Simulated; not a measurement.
# An interface of Rh on InP, part 2 of 3

Aim: for InP, relax bulk Rh, strain Rh to the base's plane, then build the interface, and read its line-up and energy.

DFT PBE, scalar-relativistic, plane waves, PAW. The steps go on from the part before.

## 7. The film's bulk on the base's lattice

The (100) plane of Rh is fitted to the (100) plane of InP, a strain of -1.6 % along x and -1.6 % along y; the third vector and the atoms relax.

input.yaml

```yaml
crystal:
  lattice:
    - [5.9597880423, 0.0, 0.0]
    - [0.0, 5.9597880423, 0.0]
    - [-1.7879364127, -0.5959788042, 1.9519956373]
  atoms:
    - { symbol: Rh, position: [0.0, 0.0, 0.0] }
    - { symbol: Rh, position: [0.2, 0.4, 0.0] }
    - { symbol: Rh, position: [0.4, 0.8, 0.0] }
    - { symbol: Rh, position: [0.6, 0.2, 0.0] }
    - { symbol: Rh, position: [0.8, 0.6, 0.0] }
basis:
  ecutwfc: 420
kpoints:
  mp_grid: { grid: [6, 6, 17] }
hamiltonian:
  xc: pbe
scf:
  occupations: { method: gaussian, width: 0.1 }
output:
  forces: true
  stress: true
  eigenvalues: true
relax:
  adjacent_minimum: "off"
  f_tol: 0.01
  max_steps: 50
  cell: { fix: [a, b, gamma], stress_tol: 0.1 }
```

Launch:

```
> dft run input.yaml --threads 8 --pin off --max-ram 20480MiB --backend cpu --events-out ev --progress --plain --runs-dir out
```

The program printed:

```text
Warning: RAYON_NUM_THREADS=8 ignored (pool sized by the plan → 8); use --threads N
[... 8 set-up lines as earlier in the session ...]
Crystal: 5 atoms, lattice volume = 69.333 Å³
Basis set: ecut = 420 eV, 1351 PW (Γ), exchange–correlation on 80×80×40 points (8 copies of the dense FFT grid, shifted against one another)
Bands: 51, of which v1, the nominal top of the filled ones, is band 43 counted from 1 (42 counted from 0)
Symmetry: 10 space group operations
Space group: I4/mmm (ITA 139), of the structure as read, at distance tolerance 4.1e-5 Å
k-points: 308 of 612
[... 6 set-up lines as earlier in the session ...]
SCF iter   1: F=—  HF=-32014.402723 eV  |F-HF|=—  |Δ(HF+E_count)|=         —  Δρ=3.00e-3  dr2=1.56e-3  ethr=1.77e-3  ⟨swp⟩=5.6  Hψ=50843  notcnv=0  defer=15
preconditioner: auto → Kerker (q_TF=auto, 2.823 Å⁻¹)  [metal: Δε(μ)=0.000 eV  Ē_g=6.251 eV  σ=0.100 eV  W_gap=0.00  n_scr=20 (ndim 8)  ℏωp=29.9 eV  f_vac=0.000  D(μ)=6.59/eV (n_scr^D=78)]
SCF iter   2: F=—  HF=-32014.405788 eV  |F-HF|=—  |Δ(HF+E_count)|=   3.06e-3  Δρ=1.62e-3  dr2=3.82e-4  ethr=1.84e-6  ⟨swp⟩=2.9  Hψ=32192  notcnv=0  defer=16
SCF iter   3: F=—  HF=-32014.406204 eV  |F-HF|=—  |Δ(HF+E_count)|=   4.16e-4  Δρ=3.00e-4  dr2=3.14e-5  ethr=4.49e-7  ⟨swp⟩=2.0  Hψ=21381  notcnv=0  defer=16
SCF iter   4: F=—  HF=-32014.406226 eV  |F-HF|=—  |Δ(HF+E_count)|=   2.15e-5  Δρ=6.90e-5  dr2=2.25e-6  ethr=3.70e-8  ⟨swp⟩=2.0  Hψ=20292  notcnv=0  defer=16
iter 5 did not close the SCF: its close was put off for the readings that it lacked (scf_convergence_deferred on its scf_iter line)
SCF iter   5: F=-32014.406225 eV  HF=-32014.406225 eV  |F-HF|=2.62e-8  |Δ(HF+E_count)|=   5.55e-7  Δρ=1.45e-5  dr2=8.47e-8  ethr=2.65e-9  ⟨swp⟩=2.0  Hψ=21117  notcnv=0  defer=16
SCF iter   6: F=-32014.406225 eV  HF=-32014.406225 eV  |F-HF|=9.79e-10  |Δ(HF+E_count)|=   2.99e-8  Δρ=3.84e-6  dr2=4.67e-9  ethr=9.96e-11  ⟨swp⟩=5.0  Hψ=52939  notcnv=0
SCF 1 converged in 6 iterations: F = -32014.406225 eV  dr2 = 4.67e-9
relax step   1: F+E_penalty+E_count = -32014.40622520 eV  Δ(F+E_penalty+E_count) = +0.000e0 eV  max|allowed force component| = 1.690e-26 eV/Å  Δτ_max = 0.0000 Å  P = +3.613 GPa  Ω = 69.333 Å³  fix = [a, b, gamma]  reactions: a +6.433, b +6.615 GPa; gamma +0.018 GPa/rad  (6 SCF iters, dr2 threshold 1.00e-7 eV, accepted)
Crystal: 5 atoms, lattice volume = 68.700 Å³
Basis set: ecut = 420 eV, 1337 PW (Γ), exchange–correlation on 80×80×40 points (8 copies of the dense FFT grid, shifted against one another)
[... 2 set-up lines as earlier in the session ...]
iter 1 solved again at ethr=1.15e-6 eV; its pass at ethr=3.10e-3 eV (dr2=9.78e-4 eV) is discarded
SCF iter   1: F=—  HF=-32014.407887 eV  |F-HF|=—  |Δ(HF+E_count)|=         —  Δρ=1.21e-3  dr2=6.63e-4  ethr=1.15e-6  ⟨swp⟩=2.0  Hψ=74290  notcnv=0
preconditioner: auto → Kerker (q_TF=auto, 2.827 Å⁻¹)  [metal: Δε(μ)=0.003 eV  Ē_g=6.323 eV  σ=0.100 eV  W_gap=0.02  n_scr=20 (ndim 8)  ℏωp=30.1 eV  f_vac=0.000  D(μ)=6.36/eV (n_scr^D=76)]
SCF iter   2: F=—  HF=-32014.407779 eV  |F-HF|=—  |Δ(HF+E_count)|=   1.07e-4  Δρ=6.27e-4  dr2=1.63e-4  ethr=7.80e-7  ⟨swp⟩=1.4  Hψ=17789  notcnv=0
SCF iter   3: F=—  HF=-32014.407791 eV  |F-HF|=—  |Δ(HF+E_count)|=   1.14e-5  Δρ=1.25e-4  dr2=4.03e-6  ethr=1.92e-7  ⟨swp⟩=2.0  Hψ=22136  notcnv=0
iter 4 did not close the SCF: its close was put off for the readings that it lacked (scf_convergence_deferred on its scf_iter line)
SCF iter   4: F=-32014.407792 eV  HF=-32014.407792 eV  |F-HF|=1.27e-8  |Δ(HF+E_count)|=   6.82e-7  Δρ=1.94e-5  dr2=1.17e-7  ethr=4.74e-9  ⟨swp⟩=1.8  Hψ=24279  notcnv=0
iter 5 did not close the SCF: its close was put off for the readings that it lacked (scf_convergence_deferred on its scf_iter line)
SCF iter   5: F=-32014.407792 eV  HF=-32014.407792 eV  |F-HF|=1.07e-9  |Δ(HF+E_count)|=   2.92e-8  Δρ=4.50e-6  dr2=9.27e-9  ethr=1.38e-10  ⟨swp⟩=2.1  Hψ=19211  notcnv=0
SCF iter   6: F=-32014.407792 eV  HF=-32014.407792 eV  |F-HF|=7.28e-11  |Δ(HF+E_count)|=  7.06e-10  Δρ=1.30e-6  dr2=7.75e-10  ethr=1.09e-11  ⟨swp⟩=1.3  Hψ=39244  notcnv=0
SCF 2 converged in 6 iterations: F = -32014.407792 eV  dr2 = 7.75e-10
relax step   2: F+E_penalty+E_count = -32014.40779164 eV  Δ(F+E_penalty+E_count) = -1.566e-3 eV  max|allowed force component| = 2.271e-27 eV/Å  Δτ_max = 0.0000 Å  P = +6.096 GPa  Ω = 68.700 Å³  energy of the carried Pulay correction = +4.513e-4 eV  fix = [a, b, gamma]  reactions: a +8.228, b +8.370 GPa; gamma +0.019 GPa/rad  (6 SCF iters, dr2 threshold 5.00e-7 eV, accepted)
Crystal: 5 atoms, lattice volume = 68.975 Å³
Basis set: ecut = 420 eV, 1343 PW (Γ), exchange–correlation on 80×80×40 points (8 copies of the dense FFT grid, shifted against one another)
iter 1 solved again at ethr=2.67e-7 eV; its pass at ethr=3.10e-3 eV (dr2=2.27e-4 eV) is discarded
SCF iter   1: F=—  HF=-32014.409015 eV  |F-HF|=—  |Δ(HF+E_count)|=         —  Δρ=5.23e-4  dr2=1.23e-4  ethr=2.67e-7  ⟨swp⟩=3.0  Hψ=67259  notcnv=0
preconditioner: auto → Kerker (q_TF=auto, 2.825 Å⁻¹)  [metal: Δε(μ)=0.003 eV  Ē_g=6.291 eV  σ=0.100 eV  W_gap=0.02  n_scr=20 (ndim 8)  ℏωp=30.0 eV  f_vac=0.000  D(μ)=6.47/eV (n_scr^D=76)]
SCF iter   2: F=—  HF=-32014.409028 eV  |F-HF|=—  |Δ(HF+E_count)|=   1.28e-5  Δρ=2.70e-4  dr2=3.00e-5  ethr=1.45e-7  ⟨swp⟩=2.1  Hψ=22235  notcnv=0
SCF iter   3: F=—  HF=-32014.409025 eV  |F-HF|=—  |Δ(HF+E_count)|=   3.07e-6  Δρ=5.44e-5  dr2=7.80e-7  ethr=3.53e-8  ⟨swp⟩=2.0  Hψ=21926  notcnv=0
iter 4 did not close the SCF: its close was put off for the readings that it lacked (scf_convergence_deferred on its scf_iter line)
SCF iter   4: F=-32014.409025 eV  HF=-32014.409025 eV  |F-HF|=3.95e-9  |Δ(HF+E_count)|=   1.23e-7  Δρ=9.22e-6  dr2=2.18e-8  ethr=9.18e-10  ⟨swp⟩=2.2  Hψ=26861  notcnv=0
iter 5 did not close the SCF: its close was put off for the readings that it lacked (scf_convergence_deferred on its scf_iter line)
SCF iter   5: F=-32014.409025 eV  HF=-32014.409025 eV  |F-HF|=6.84e-10  |Δ(HF+E_count)|=   5.86e-9  Δρ=2.29e-6  dr2=2.86e-9  ethr=2.57e-11  ⟨swp⟩=2.0  Hψ=17513  notcnv=0
SCF iter   6: F=-32014.409025 eV  HF=-32014.409025 eV  |F-HF|=2.55e-11  |Δ(HF+E_count)|=  5.46e-11  Δρ=7.52e-7  dr2=1.88e-10  ethr=3.37e-12  ⟨swp⟩=1.0  Hψ=39137  notcnv=0
SCF 3 converged in 6 iterations: F = -32014.409025 eV  dr2 = 1.88e-10
relax step   3: F+E_penalty+E_count = -32014.40902483 eV  Δ(F+E_penalty+E_count) = -1.233e-3 eV  max|allowed force component| = 4.831e-27 eV/Å  Δτ_max = 0.0000 Å  P = +4.999 GPa  Ω = 68.975 Å³  energy of the carried Pulay correction = +2.551e-4 eV  fix = [a, b, gamma]  reactions: a +7.434, b +7.593 GPa; gamma +0.018 GPa/rad  (6 SCF iters, dr2 threshold 5.00e-7 eV, accepted)
[... 1 set-up line as earlier in the session ...]
iter 1 solved again at ethr=6.99e-8 eV; its pass at ethr=3.10e-3 eV (dr2=5.94e-5 eV) is discarded
SCF iter   1: F=—  HF=-32014.408736 eV  |F-HF|=—  |Δ(HF+E_count)|=         —  Δρ=1.98e-5  dr2=4.27e-8  ethr=6.99e-8  ⟨swp⟩=3.0  Hψ=86927  notcnv=0
preconditioner: auto → Kerker (q_TF=auto, 2.825 Å⁻¹)  [metal: Δε(μ)=0.003 eV  Ē_g=6.292 eV  σ=0.100 eV  W_gap=0.02  n_scr=20 (ndim 8)  ℏωp=30.0 eV  f_vac=0.000  D(μ)=6.47/eV (n_scr^D=76)]
SCF iter   2: F=—  HF=-32014.408770 eV  |F-HF|=—  |Δ(HF+E_count)|=   3.35e-5  Δρ=9.64e-6  dr2=9.31e-9  ethr=5.03e-11  ⟨swp⟩=2.3  Hψ=28919  notcnv=0
SCF iter   3: F=—  HF=-32014.408770 eV  |F-HF|=—  |Δ(HF+E_count)|=   7.34e-9  Δρ=1.41e-6  dr2=3.73e-10  ethr=1.10e-11  ⟨swp⟩=2.0  Hψ=28745  notcnv=0
iter 4 did not close the SCF: its close was put off for the readings that it lacked (scf_convergence_deferred on its scf_iter line)
SCF iter   4: F=-32014.408770 eV  HF=-32014.408770 eV  |F-HF|=0.00e0  |Δ(HF+E_count)|=  2.44e-10  Δρ=3.09e-7  dr2=1.54e-11  ethr=1.00e-12  ⟨swp⟩=1.0  Hψ=15708  notcnv=0
iter 5 did not close the SCF: its close was put off for the readings that it lacked (scf_convergence_deferred on its scf_iter line)
SCF iter   5: F=-32014.408770 eV  HF=-32014.408770 eV  |F-HF|=3.64e-12  |Δ(HF+E_count)|=  3.64e-12  Δρ=1.00e-7  dr2=3.32e-12  ethr=1.00e-12  ⟨swp⟩=1.0  Hψ=15708  notcnv=0
iter 6 did not close the SCF: its close was put off for the readings that it lacked (scf_convergence_deferred on its scf_iter line)
SCF iter   6: F=-32014.408770 eV  HF=-32014.408770 eV  |F-HF|=0.00e0  |Δ(HF+E_count)|=  3.64e-12  Δρ=1.60e-8  dr2=1.28e-13  ethr=1.00e-12  ⟨swp⟩=1.0  Hψ=15708  notcnv=0
iter 7 did not close the SCF: its close was put off for the readings that it lacked (scf_convergence_deferred on its scf_iter line)
SCF iter   7: F=-32014.408770 eV  HF=-32014.408770 eV  |F-HF|=3.64e-12  |Δ(HF+E_count)|=    0.00e0  Δρ=5.97e-9  dr2=7.12e-15  ethr=1.00e-12  ⟨swp⟩=1.0  Hψ=15708  notcnv=0
SCF iter   8: F=-32014.408770 eV  HF=-32014.408770 eV  |F-HF|=7.28e-12  |Δ(HF+E_count)|=  7.28e-12  Δρ=1.32e-9  dr2=5.82e-16  ethr=1.00e-12  ⟨swp⟩=1.0  Hψ=32648  notcnv=0
SCF 4 converged in 8 iterations: F = -32014.408770 eV  dr2 = 5.82e-16
relax step   4: F+E_penalty+E_count = -32014.40877000 eV  Δ(F+E_penalty+E_count) = +2.548e-4 eV  max|allowed force component| = 2.847e-28 eV/Å  Δτ_max = 0.0000 Å  P = +5.000 GPa  Ω = 68.975 Å³  fix = [a, b, gamma]  reactions: a +7.436, b +7.595 GPa; gamma +0.018 GPa/rad  stress off target by 3.07e-2 GPa on what of the cell is left free  SCF on the basis re-selected at this cell (its energy is not comparable with the rows above)  (8 SCF iters)
basis re-selected at this cell: Δ(F+E_penalty+E_count) = +2.548e-4 eV, ΔP = +0.001 GPa vs the last step (what re-selecting the basis moved, of the pressure what is left beyond the Pulay correction that the steps carried, after the strain that the cell walked since its last selection, with what the two solves' SCF thresholds leave and, on support functions, any second-order correction that the steps lacked; it is no measure of the basis error at this ecutwfc). This SCF's stress stands 3.07e-2 GPa from its target on what of the cell is left free (relax.cell.stress_tol is 1.00e-1 GPa) and its largest allowed force component is 2.85e-28 eV/Å (relax.f_tol is 1.00e-2 eV/Å): within both
SCF converged after 8 iterations
Free energy (F): -32014.408770 eV
Harris-Foulkes:  -32014.408770 eV  (|F-HF|=7.28e-12)
Internal energy: -32014.376444 eV  (E = F + TS)
E sigma→0 (E₀):  -32014.392607 eV
Entropy (-TS):   -0.032326 eV (-6.465 meV/atom)
Fermi energy:    22.297430 eV
--- Per-component energies (eV) ---
  E_band       = -432.986211
  E_kinetic    = 2867.243031
  E_local      = -7837.630401  (includes V_loc(G=0)·N_el)
  E_nonlocal   = 1772.659956
  E_hartree    = 2756.790137
  E_xc         = -1110.072291
  E_vxc        = -1393.647133  (∫ρ·V_xc dr)
  E_paw        = -17934.401909  (= ΣΔE_a)
  E_vpaw       = -1355.196190  (= ΣTr[D̂ρ^β])
  E_aug_tail   = 0.004250  (compensation charges beyond the density's cutoff)
  E_ewald      = -12528.969216
  E_smearing   = -0.032326  (= −TS)
  E_closure    = 0.000000  (closes the sum)
  Σ components = -32014.408770   (vs F -32014.408770, Δ=0.00e0)
--- Forces (eV/Å), atoms counted from 1 ---
  atom   1  Rh     0.00000000    -0.00000000     0.00000000
  atom   2  Rh    -0.00000000     0.00000000     0.00000000
  atom   3  Rh     0.00000000     0.00000000     0.00000000
  atom   4  Rh     0.00000000     0.00000000     0.00000000
  atom   5  Rh    -0.00000000     0.00000000     0.00000000
  max |Σ_I F_I| component: 5.45e-28 eV/Å
--- Stress (GPa, compression-positive) ---
        7.435766      -0.018326       0.006422
       -0.018326       7.594745      -0.002632
        0.006422      -0.002632      -0.030197
  P = ⅓ Tr σ = 5.0001 GPa (50.001 kbar)
--- Band table (eV; the first three rows and the last of 308) ---
  k-point 0: bands = ["-56.5723", "-56.4645", "-56.4645", "-56.4451", "-56.4451", "-24.6743", "-24.6743", "-24.5890", "-24.5890", "-24.3218", "-24.3218", "-24.2281", "-24.2281", "-24.2109", "-24.2109", "-24.1930", "-24.1930", "-24.0569", "-24.0391", "-24.0376", "14.3578", "17.0120", "17.0120", "17.1673", "17.1673", "18.1324", "18.1324", "18.4445", "18.4445", "19.0182", "19.3451", "19.3463", "19.5055", "19.5055", "19.8392", "19.8392", "20.0711", "20.0711", "20.4114", "20.4114", "21.1033", "21.5011", "22.4547", "22.4547", "22.7625", "22.7625", "23.7011", "23.7011", "26.9906", "26.9906", "31.2310"]
  k-point 1: bands = ["-56.5677", "-56.4673", "-56.4597", "-56.4514", "-56.4395", "-24.6702", "-24.6573", "-24.6325", "-24.5511", "-24.3601", "-24.2853", "-24.2497", "-24.2428", "-24.2180", "-24.2039", "-24.1919", "-24.1810", "-24.0808", "-24.0474", "-24.0459", "14.5363", "17.0150", "17.1014", "17.1230", "17.2595", "17.6467", "18.2013", "18.6049", "18.6145", "18.9067", "19.3710", "19.4393", "19.4405", "19.5786", "19.6374", "19.7188", "20.0175", "20.1179", "20.4637", "20.9733", "20.9941", "21.5428", "22.1658", "22.3421", "22.6382", "22.6598", "23.5250", "24.5188", "25.9110", "28.0755", "30.6932"]
  k-point 2: bands = ["-56.5543", "-56.4678", "-56.4577", "-56.4538", "-56.4353", "-24.6649", "-24.6451", "-24.6264", "-24.5420", "-24.3978", "-24.2722", "-24.2567", "-24.2530", "-24.2454", "-24.2019", "-24.1867", "-24.1795", "-24.1491", "-24.0710", "-24.0696", "15.0468", "17.0363", "17.0757", "17.1931", "17.3902", "17.5099", "17.9621", "18.5994", "18.6653", "18.6812", "19.2527", "19.4215", "19.6030", "19.6583", "19.7179", "19.7191", "20.0200", "20.0627", "20.6295", "20.9784", "21.2796", "21.6636", "21.8410", "22.3831", "22.5242", "22.7133", "23.5350", "24.9030", "25.5095", "28.4986", "31.3315"]
  k-point 307: bands = ["-56.4663", "-56.4527", "-56.4445", "-56.4362", "-56.4191", "-24.7249", "-24.6501", "-24.6462", "-24.6341", "-24.6114", "-24.4325", "-24.3512", "-24.3465", "-24.3089", "-24.2999", "-24.2363", "-24.2258", "-24.2035", "-24.1834", "-24.1505", "16.0349", "16.4065", "16.9365", "17.1874", "17.3261", "17.3521", "18.0181", "18.1122", "18.3476", "18.7773", "19.2438", "19.3603", "19.4760", "19.6611", "19.9596", "20.3371", "20.6377", "21.0137", "22.1099", "22.5379", "22.6810", "22.7146", "22.7667", "22.9125", "23.4322", "24.4750", "25.9630", "26.0227", "27.2292", "29.2009", "30.9372"]
--- Relaxed structure (3 steps of the walk, 3 accepted, 1 SCFs on fresh bases) ---
  F+E_penalty+E_count = -32014.40877000 eV   max|allowed force component| = 2.847e-28 eV/Å   (the final SCF, on the basis selected at the relaxed cell)
  cell:  # Å, volume = 68.9748 Å³
    - [5.959787681077648, 1.52472155185328e-7, 0.0020749980822063873]
    - [1.52472155185328e-7, 5.9597879779414225, -0.0008758578320579954]
    - [-1.787256700242519, -0.5962657112022469, 1.9413738035179913]
  atoms:
    - { symbol: Rh, position: [-8.156630584998156e-56, -3.8778492068197416e-36, 0.0] }
    - { symbol: Rh, position: [0.19999999999999998, 0.4000000000000001, -2.710505431213761e-20] }
    - { symbol: Rh, position: [0.39999999999999997, 0.8000000000000002, -5.421010862427522e-20] }
    - { symbol: Rh, position: [0.6, 0.20000000000000004, 1.0842021724855044e-19] }
    - { symbol: Rh, position: [0.7999999999999999, 0.6000000000000002, 0.0] }
```

Run time: 35 s. Hardware: 8 threads of Arm Neoverse V1, shared host; peak memory 1 GiB.

Step by step:

| step | E - E(step 1) (eV/cell) | largest force component (eV/Å) | pressure (GPa) | volume (Å³) |
| --- | --- | --- | --- | --- |
| 1 | 0.0000 | 0.0000 | 3.61 | 69.33 |
| 2 | -0.0016 | 0.0000 | 6.10 | 68.70 |
| 3 | -0.0028 | 0.0000 | 5.00 | 68.97 |
| 4 | -0.0025 | 0.0000 | 5.00 | 68.97 |

Step 1 is the start. Step 4 repeats the geometry before it on a plane-wave basis chosen anew for that cell, so its energy need not be comparable with the rows above.

|  | before | after | change |
| --- | --- | --- | --- |
| a (Å) | 5.960 | 5.960 | 0.0 % |
| b (Å) | 5.960 | 5.960 | 0.0 % |
| c (Å) | 2.713 | 2.705 | -0.3 % |
| α (°) | 102.69 | 102.74 | 0.0 % |
| β (°) | 131.22 | 131.33 | +0.1 % |
| volume (Å³/atom) | 13.87 | 13.79 | -0.5 % |
| shortest distance (Å) | 2.665 | 2.665 | 0.0 % |
| space group (0.01 Å) | I4/mmm | I4/mmm | same |

## 8. Changing settings: ecutwfc 250 eV, mixing.algorithm anderson, mixing.beta 0.9

input.yaml

```yaml
crystal:
  lattice:
    - [5.9597876811, 1.525e-07, 0.0020749981]
    - [1.525e-07, 5.9597879779, -0.0008758578]
    - [-1.7872567002, -0.5962657112, 1.9413738035]
  atoms:
    - { symbol: Rh, position: [0.0, 0.0, 0.0] }
    - { symbol: Rh, position: [0.2, 0.4, 0.0] }
    - { symbol: Rh, position: [0.4, 0.8, 0.0] }
    - { symbol: Rh, position: [0.6, 0.2, 0.0] }
    - { symbol: Rh, position: [0.8, 0.6, 0.0] }
basis:
  ecutwfc: "250 eV"
kpoints:
  mp_grid: { grid: [6, 6, 17] }
hamiltonian:
  xc: pbe
scf:
  occupations: { method: gaussian, width: 0.1 }
  mixing: { algorithm: anderson, beta: 0.9 }
output:
  forces: true
  eigenvalues: true
  stress: true
```

Launch:

```
> dft run input.yaml --threads 8 --pin off --max-ram 20480MiB --backend cpu --events-out ev --progress --plain --runs-dir out
```

The program printed, cut to the lines that bear on the results:

```text
Warning: basis.ecutwfc = 250 eV is below the records' recommended 420 eV, and the density's cutoff is lower with it unless basis.ecutrho_ratio is high enough to keep the records' density cutoff: compare with a run at a higher cutoff
Warning: RAYON_NUM_THREADS=8 ignored (pool sized by the plan → 8); use --threads N
[...]
[... 3 set-up lines as earlier in the session ...]
[...]
Crystal: 5 atoms, lattice volume = 68.975 Å³
[...]
Fermi energy:    22.308771 eV
[...]
--- Forces (eV/Å), atoms counted from 1 ---
  atom   1  Rh    -0.00000000     0.00000000     0.00000000
  atom   2  Rh    -0.00000000     0.00000000     0.00000000
  atom   3  Rh    -0.00000000     0.00000000     0.00000000
  atom   4  Rh     0.00000000     0.00000000     0.00000000
  atom   5  Rh    -0.00000000    -0.00000000    -0.00000000
[...]
--- Stress (GPa, compression-positive) ---
       20.472149      -0.026239      -0.067403
       -0.026239      20.588641      -0.096322
       -0.067403      -0.096321      10.753380
  P = ⅓ Tr σ = 17.2714 GPa (172.714 kbar)
--- Band table (eV; the first three rows and the last of 308) ---
[...]
```

Run time: 4.9 s. Hardware: 8 threads of Arm Neoverse V1, shared host; peak memory 0.64 GiB.

```
    run     ending  energy change  pressure (GPa)  gap (eV)  force (eV/Å)  cycles   time
 step 7  converged              0             5.0      0.00          0.00       -   35 s
variant  converged  +1.57 eV/atom            17.3      0.00          0.00       7  4.9 s
```

Changing the cutoff and mixing moves the energy by +1.57 eV/atom, and the pressure goes from 5.0 to 17.3 GPa. The lower cutoff gives the higher energy: the smaller basis describes the state less well. The log warns that the cutoff is under what these potentials recommend, so the shift is basis error. The variant is not converged in its settings.


## 9. Single point of the strained film

input.yaml: that of step 7 with these lines changed.

```diff
@@ -2,5 +2,5 @@
   lattice:
-    - [5.9597880423, 0.0, 0.0]
-    - [0.0, 5.9597880423, 0.0]
-    - [-1.7879364127, -0.5959788042, 1.9519956373]
+    - [5.9597876811, 1.525e-07, 0.0020749981]
+    - [1.525e-07, 5.9597879779, -0.0008758578]
+    - [-1.7872567002, -0.5962657112, 1.9413738035]
   atoms:
@@ -23,6 +23 @@
   eigenvalues: true
-relax:
-  adjacent_minimum: "off"
-  f_tol: 0.01
-  max_steps: 50
-  cell: { fix: [a, b, gamma], stress_tol: 0.1 }
```

Launch:

```
> dft run input.yaml --threads 8 --pin off --max-ram 20480MiB --backend cpu --events-out ev --progress --plain --runs-dir out
```

The program printed, cut to the lines that bear on the results:

```text
Warning: RAYON_NUM_THREADS=8 ignored (pool sized by the plan → 8); use --threads N
[...]
[... 3 set-up lines as earlier in the session ...]
[...]
Crystal: 5 atoms, lattice volume = 68.975 Å³
Basis set: ecut = 420 eV, 1343 PW (Γ), exchange–correlation on 80×80×40 points (8 copies of the dense FFT grid, shifted against one another)
[...]
  atom   2  Rh    -0.00000000     0.00000000     0.00000000
  atom   3  Rh     0.00000000    -0.00000000     0.00000000
  atom   4  Rh    -0.00000000     0.00000000     0.00000000
  atom   5  Rh    -0.00000000    -0.00000000    -0.00000000
[...]
--- Stress (GPa, compression-positive) ---
        7.435823      -0.018316       0.006423
       -0.018315       7.594779      -0.002591
        0.006423      -0.002592      -0.030126
  P = ⅓ Tr σ = 5.0002 GPa (50.002 kbar)
--- Band table (eV; the first three rows and the last of 308) ---
[...]
```

Wall time 7.1 s (8 threads of Arm Neoverse V1, shared host); peak memory 0.98 GiB.

## 10. Building the stack

20 atoms of Rh (100) lie on 20 atoms of InP (100), repeated as a superlattice. The planes that meet are In and Rh at one interface, P and Rh at the other. The film is shifted by (0, 0) of the plane's vectors.

The stack as built. Layers, bottom to top:

```
plane  atoms per cell  height over the lowest (Å)
    1              P2                        0.00
    2             In2                        1.49
    3              P2                        2.98
    4             In2                        4.47
    5              P2                        5.96
    6             In2                        7.45
    7              P2                        8.94
    8             In2                       10.43
    9              P2                       11.92
   10             In2                       13.41
   11             Rh5                       16.32
   12             Rh5                       18.26
   13             Rh5                       20.20
   14             Rh5                       22.15
```

(Continued in part 3 of 3.)
